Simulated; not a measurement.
# C2H10AsNSi: a spread of methods and bases, part 2 of 2

Gaussian basis; the settings change from run to run. The steps go on from the part before.

### 7 wB97M-V/def2-TZVPD

Set apart from the defaults: density fitting with def2-universal-jkfit, finite nuclei, high accuracy.

Input file in.yaml:

```yaml
crystal:
  periodic: [false, false, false]
  atoms:
    - {symbol: C, position_ang: [-1.534886, -0.021423, 1.226403]}
    - {symbol: N, position_ang: [-0.313404, 0.169620, 0.474941]}
    - {symbol: C, position_ang: [0.740012, 0.712273, 1.309088]}
    - {symbol: As, position_ang: [0.275140, -1.418921, -0.375103]}
    - {symbol: Si, position_ang: [0.977741, -0.245202, -2.313556]}
    - {symbol: H, position_ang: [-1.837439, 0.935822, 1.664442]}
    - {symbol: H, position_ang: [-1.441522, -0.748913, 2.051498]}
    - {symbol: H, position_ang: [-2.336945, -0.355379, 0.565191]}
    - {symbol: H, position_ang: [1.650455, 0.862936, 0.723416]}
    - {symbol: H, position_ang: [0.427849, 1.690235, 1.689581]}
    - {symbol: H, position_ang: [0.991952, 0.077837, 2.175805]}
    - {symbol: H, position_ang: [-1.075212, -1.724725, -1.017332]}
    - {symbol: H, position_ang: [2.103619, 0.644529, -1.922813]}
    - {symbol: H, position_ang: [1.471289, -1.204767, -3.339478]}
    - {symbol: H, position_ang: [-0.120448, 0.575378, -2.882882]}
basis:
  gaussian: {orbitals: def2-TZVPD, fitting: {mean_field: def2-universal-jkfit}, nuclear_model: gaussian}
hamiltonian: {xc: {name: wB97M-V}}
accuracy: high
output: {forces: true}
```

The run is started by

```console
dft run in.yaml --threads 4 --pin off --events-out ev --progress --plain --max-ram 11315MiB
```

The program printed, shortened:

```text
Functional definition: wB97M-V
  name "wB97M-V"
  cite "Mardirossian & Head-Gordon, J. Chem. Phys. 144, 214110 (2016) doi:10.1063/1.4952647"
  cite "Becke, J. Chem. Phys. 107, 8554 (1997) doi:10.1063/1.475007"
  cite "Vydrov & Van Voorhis, J. Chem. Phys. 133, 244103 (2010) doi:10.1063/1.3521275"
  # Of w^i u^j: cxij and so on, Table III.
[...]
  gx(w, u) = 1 - cx + cx01*u + cx10*w
  gss(w, u) = css00 + css04*u^4 + css10*w + css20*w^2 + css43*w^4*u^3
  gos(w, u) = cos00 + cos10*w + (cos20 + cos21*u)*w^2 + (cos60 + cos61*u)*w^6
[...]
      + integral(e_c_pw_mod_opposite_spin*gos(b97_w_opposite, b97_u_opposite)) + vv10(b, c)
801 factors; integrals over basis functions are off by at most 6.2e-1 eV
801 factors; integrals over basis functions are off by at most 5.3e-5 eV
[...]
Atom 5 at    -1.837439     0.935822     1.664442 Å, force     0.007608    -0.059764    -0.019979 eV/Å
Atom 6 at    -1.441522    -0.748913     2.051498 Å, force     0.021533     0.030237    -0.048363 eV/Å
Atom 7 at    -2.336945    -0.355379     0.565191 Å, force     0.042444     0.017452     0.040040 eV/Å
Atom 8 at     1.650455     0.862936     0.723416 Å, force    -0.036893    -0.010583     0.028774 eV/Å
Atom 9 at     0.427849     1.690235     1.689581 Å, force     0.029115    -0.053494    -0.014660 eV/Å
Atom 10 at     0.991952     0.077837     2.175805 Å, force    -0.028796     0.011231    -0.050868 eV/Å
Atom 11 at    -1.075212    -1.724725    -1.017332 Å, force     0.081906     0.020498     0.040717 eV/Å
Atom 12 at     2.103619     0.644529    -1.922813 Å, force    -0.115340    -0.087951    -0.034786 eV/Å
Atom 13 at     1.471289    -1.204767    -3.339478 Å, force    -0.055251     0.096685     0.111441 eV/Å
Atom 14 at    -0.120448     0.575378    -2.882882 Å, force     0.109789    -0.096176     0.070235 eV/Å
Dipole moment:    -0.064976     0.029072     0.114637 e Å
```

It took 36 s on 4 threads of AMD EPYC 9R45, shared host; peak memory 1.7 GiB.

Largest force 0.292 eV/Å, dipole 0.65 D.

### 8 wB97M-V/aug-cc-pVTZ

Set apart from the defaults: atoms shaken by 0.08 Å, a grid of angular degree 11, the search for lower states set to full.

Input file in.yaml:

```yaml
crystal:
  periodic: [false, false, false]
  atoms:
    - {symbol: C, position_ang: [-1.625407, -0.010933, 1.188969]}
    - {symbol: N, position_ang: [-0.392969, 0.162082, 0.501486]}
    - {symbol: C, position_ang: [0.841538, 0.685629, 1.351047]}
    - {symbol: As, position_ang: [0.399567, -1.429766, -0.290736]}
    - {symbol: Si, position_ang: [0.986960, -0.177495, -2.357681]}
    - {symbol: H, position_ang: [-1.882213, 0.879993, 1.655860]}
    - {symbol: H, position_ang: [-1.426723, -0.667682, 1.991010]}
    - {symbol: H, position_ang: [-2.301907, -0.351178, 0.563483]}
    - {symbol: H, position_ang: [1.637622, 0.804327, 0.693165]}
    - {symbol: H, position_ang: [0.469999, 1.582621, 1.589435]}
    - {symbol: H, position_ang: [1.116198, 0.058131, 2.217015]}
    - {symbol: H, position_ang: [-1.037367, -1.647407, -1.152999]}
    - {symbol: H, position_ang: [2.148670, 0.715504, -1.954755]}
    - {symbol: H, position_ang: [1.435678, -1.207466, -3.355583]}
    - {symbol: H, position_ang: [-0.186109, 0.654263, -2.983327]}
basis:
  gaussian: {orbitals: aug-cc-pVTZ, final_grid: {core_spheres: 5, valence_spheres: 4, degree: 11}}
hamiltonian: {xc: {name: wB97M-V}}
scf: {lower_state_search: full}
output: {forces: true}
```

Same command.

The program printed, shortened:

```text
Functional definition: wB97M-V
  name "wB97M-V"
  cite "Mardirossian & Head-Gordon, J. Chem. Phys. 144, 214110 (2016) doi:10.1063/1.4952647"
  cite "Becke, J. Chem. Phys. 107, 8554 (1997) doi:10.1063/1.475007"
  cite "Vydrov & Van Voorhis, J. Chem. Phys. 133, 244103 (2010) doi:10.1063/1.3521275"
  # Of w^i u^j: cxij and so on, Table III.
[...]
  gx(w, u) = 1 - cx + cx01*u + cx10*w
  gss(w, u) = css00 + css04*u^4 + css10*w + css20*w^2 + css43*w^4*u^3
  gos(w, u) = cos00 + cos10*w + (cos20 + cos21*u)*w^2 + (cos60 + cos61*u)*w^6
[...]
      + integral(e_c_pw_mod_opposite_spin*gos(b97_w_opposite, b97_u_opposite)) + vv10(b, c)
2038 factors; their error is unknown
770 factors; integrals over basis functions are off by at most 1.8e-5 eV
[...]
Atom 5 at    -1.882213     0.879993     1.655860 Å, force    -0.875580     2.023035     0.537743 eV/Å
Atom 6 at    -1.426723    -0.667682     1.991010 Å, force    -0.519898    -1.332339     1.236887 eV/Å
Atom 7 at    -2.301907    -0.351178     0.563483 Å, force    -3.508537    -1.597971    -2.828958 eV/Å
Atom 8 at     1.637622     0.804327     0.693165 Å, force     1.462939     0.078350    -1.126681 eV/Å
Atom 9 at     0.469999     1.582621     1.589435 Å, force    -0.735643     3.616964     1.644475 eV/Å
Atom 10 at     1.116198     0.058131     2.217015 Å, force    -0.260986     0.192853    -0.290252 eV/Å
Atom 11 at    -1.037367    -1.647407    -1.152999 Å, force     1.671607    -0.219793     0.973900 eV/Å
Atom 12 at     2.148670     0.715504    -1.954755 Å, force    -0.488344    -0.254617    -0.378132 eV/Å
Atom 13 at     1.435678    -1.207466    -3.355583 Å, force    -0.025428     0.334423     0.173503 eV/Å
Atom 14 at    -0.186109     0.654263    -2.983327 Å, force     1.012554    -0.735611     0.690257 eV/Å
Dipole moment:     0.036957     0.063099     0.202328 e Å
```

Run time: 17 s. Hardware: 4 threads of AMD EPYC 9R45, shared host; peak memory 4 GiB.

Largest force 4.903 eV/Å, dipole 1.03 D.

### 9 revPBE0/def2-SVPD

This run has multiplicity 3, D4 dispersion, high accuracy, the search for lower states set to light.

Input file in.yaml:

```yaml
crystal:
  periodic: [false, false, false]
  atoms:
    - {symbol: C, position_ang: [-1.534886, -0.021423, 1.226403]}
    - {symbol: N, position_ang: [-0.313404, 0.169620, 0.474941]}
    - {symbol: C, position_ang: [0.740012, 0.712273, 1.309088]}
    - {symbol: As, position_ang: [0.275140, -1.418921, -0.375103]}
    - {symbol: Si, position_ang: [0.977741, -0.245202, -2.313556]}
    - {symbol: H, position_ang: [-1.837439, 0.935822, 1.664442]}
    - {symbol: H, position_ang: [-1.441522, -0.748913, 2.051498]}
    - {symbol: H, position_ang: [-2.336945, -0.355379, 0.565191]}
    - {symbol: H, position_ang: [1.650455, 0.862936, 0.723416]}
    - {symbol: H, position_ang: [0.427849, 1.690235, 1.689581]}
    - {symbol: H, position_ang: [0.991952, 0.077837, 2.175805]}
    - {symbol: H, position_ang: [-1.075212, -1.724725, -1.017332]}
    - {symbol: H, position_ang: [2.103619, 0.644529, -1.922813]}
    - {symbol: H, position_ang: [1.471289, -1.204767, -3.339478]}
    - {symbol: H, position_ang: [-0.120448, 0.575378, -2.882882]}
basis:
  gaussian: {orbitals: def2-SVPD}
magnetization: {spin_polarized: true, initial_magnetization: 2}
hamiltonian: {xc: {name: revPBE0}, dispersion: d4}
accuracy: high
scf: {lower_state_search: light}
```

Launched as before.

The program printed, shortened:

```text
Functional definition: revPBE0
  name "revPBE0"
  cite "Zhang & Yang, Phys. Rev. Lett. 80, 890 (1998) doi:10.1103/PhysRevLett.80.890"
  cite "Adamo & Barone, J. Chem. Phys. 110, 6158 (1999) doi:10.1063/1.478522"
  cite "Perdew, Burke & Ernzerhof, Phys. Rev. Lett. 77, 3865 (1996) doi:10.1103/PhysRevLett.77.3865"
[...]
4108 factors; integrals over basis functions are off by at most 4.4e-9 eV
[...]
mean field -72422.30550384 eV, -2661.4706376645 hartree, gradient 5.2e-8 eV, S^2 2.009006; 4 other end points of the search recorded, 0 dependent functions left out
reference -72422.30550966 eV, -2661.4706378783 hartree; 39, 37 occupied and 163, 165 virtual orbitals, 4108 factors
Total energy: -72423.17497989 eV, -2661.5025903200 hartree
```

It took 14 s on 4 threads of AMD EPYC 9R45, shared host; peak memory 1.8 GiB.

⟨S²⟩ 2.009.

### 10 CCSD/def2-mTZVPP

This run has atoms shaken by 0.03 Å, correlated electrons set to all, the search for lower states set to full.

Input file in.yaml:

```yaml
crystal:
  periodic: [false, false, false]
  atoms:
    - {symbol: C, position_ang: [-1.528709, 0.000474, 1.254212]}
    - {symbol: N, position_ang: [-0.348960, 0.195398, 0.546266]}
    - {symbol: C, position_ang: [0.709165, 0.690955, 1.321492]}
    - {symbol: As, position_ang: [0.250685, -1.376277, -0.346038]}
    - {symbol: Si, position_ang: [1.022013, -0.243244, -2.328384]}
    - {symbol: H, position_ang: [-1.811802, 0.954522, 1.659903]}
    - {symbol: H, position_ang: [-1.441971, -0.766852, 2.021462]}
    - {symbol: H, position_ang: [-2.325648, -0.324127, 0.530722]}
    - {symbol: H, position_ang: [1.641175, 0.871470, 0.698921]}
    - {symbol: H, position_ang: [0.440306, 1.699088, 1.701562]}
    - {symbol: H, position_ang: [0.973038, 0.126162, 2.176340]}
    - {symbol: H, position_ang: [-1.102079, -1.732134, -0.996371]}
    - {symbol: H, position_ang: [2.111142, 0.685480, -1.864232]}
    - {symbol: H, position_ang: [1.490228, -1.157100, -3.375446]}
    - {symbol: H, position_ang: [-0.115579, 0.614479, -2.867036]}
basis:
  gaussian: {orbitals: def2-mTZVPP}
hamiltonian: {xc: {name: HF}}
correlation: {method: ccsd, electrons: all}
scf: {lower_state_search: full}
```

Launched as before.

The program printed, shortened:

```text
Functional definition: HF
  name "HF"
  cite "Fock, Z. Phys. 61, 126 (1930) doi:10.1007/BF01340294"
  parent pbe
[...]
1680 factors; integrals over basis functions are off by at most 1.4e-3 eV
[...]
mean field -72358.95824978 eV, -2659.1426690161 hartree, gradient 7.5e-6 eV, S^2 0.000000; 0 other end points of the search recorded, 0 dependent functions left out
reference -72358.95824978 eV, -2659.1426690161 hartree; 38, 38 occupied and 137, 137 virtual orbitals, 1680 factors
second order -27.97151068 eV of doubles, -0.00000000 eV of singles
cycle   1  -28.28149531 eV  change   -3.1e-1 eV  update   1.2e-1
[...]
cycle   9  -29.27694838 eV  change   -1.6e-5 eV  update   5.3e-5
Total energy: -72388.23519816 eV, -2660.2185770242 hartree
```

It took 30 s on 4 threads of AMD EPYC 9R45, shared host; peak memory 3.6 GiB.

T1 0.009.

### 11 All runs side by side

```tsv
level	charge	multiplicity	geometry	functions	energy (eV)	time
HSE06/cc-pVDZ	0	1	relaxed	137	-72429.451	1.8 s
B97M-V/aug-pcseg-2	0	1	scaled	477	-72433.879	16 s
wB97X/def2-SVP	0	1	shaken	142	-72432.328	4.2 s
B3LYP/6-31G	0	1	relaxed	89	-72434.927	0.85 s
revPBE0/def2-TZVP	0	1	relaxed	238	-72439.944	2.8 s
wB97M-V/def2-TZVPD	0	1	relaxed	298	-72440.642	36 s
wB97M-V/aug-cc-pVTZ	0	1	shaken	477	-72440.588	17 s
revPBE0/def2-SVPD	0	3	relaxed	202	-72423.175	14 s
CCSD/def2-mTZVPP	0	1	shaken	175	-72388.235	30 s
```

### 12 What came out

What follows sums up all 2 parts.

| quantity | value |
| --- | --- |
| runs | 9 |
| quickest | B3LYP/6-31G, 0.85 s |
| slowest | wB97M-V/def2-TZVPD, 36 s |
| spread of total energies, same state and geometry | 11.2 eV |
| dipole, same state and geometry | 0.65 to 0.77 D |

In words: wB97M-V/def2-TZVPD took 42 times as long as B3LYP/6-31G. The jobs differ in tasks and options as well as level. The totals spread over 11 eV; they can't be compared across methods or bases. At the PBE0-D4/def2-TZVP geometry and in the same state, runs without warnings or point charges leave forces up to 0.42 eV/Å (HSE06/cc-pVDZ), against 4.9 eV/Å where the atoms were moved. At that geometry and state the dipole changes by 18 % between the lowest and highest value.
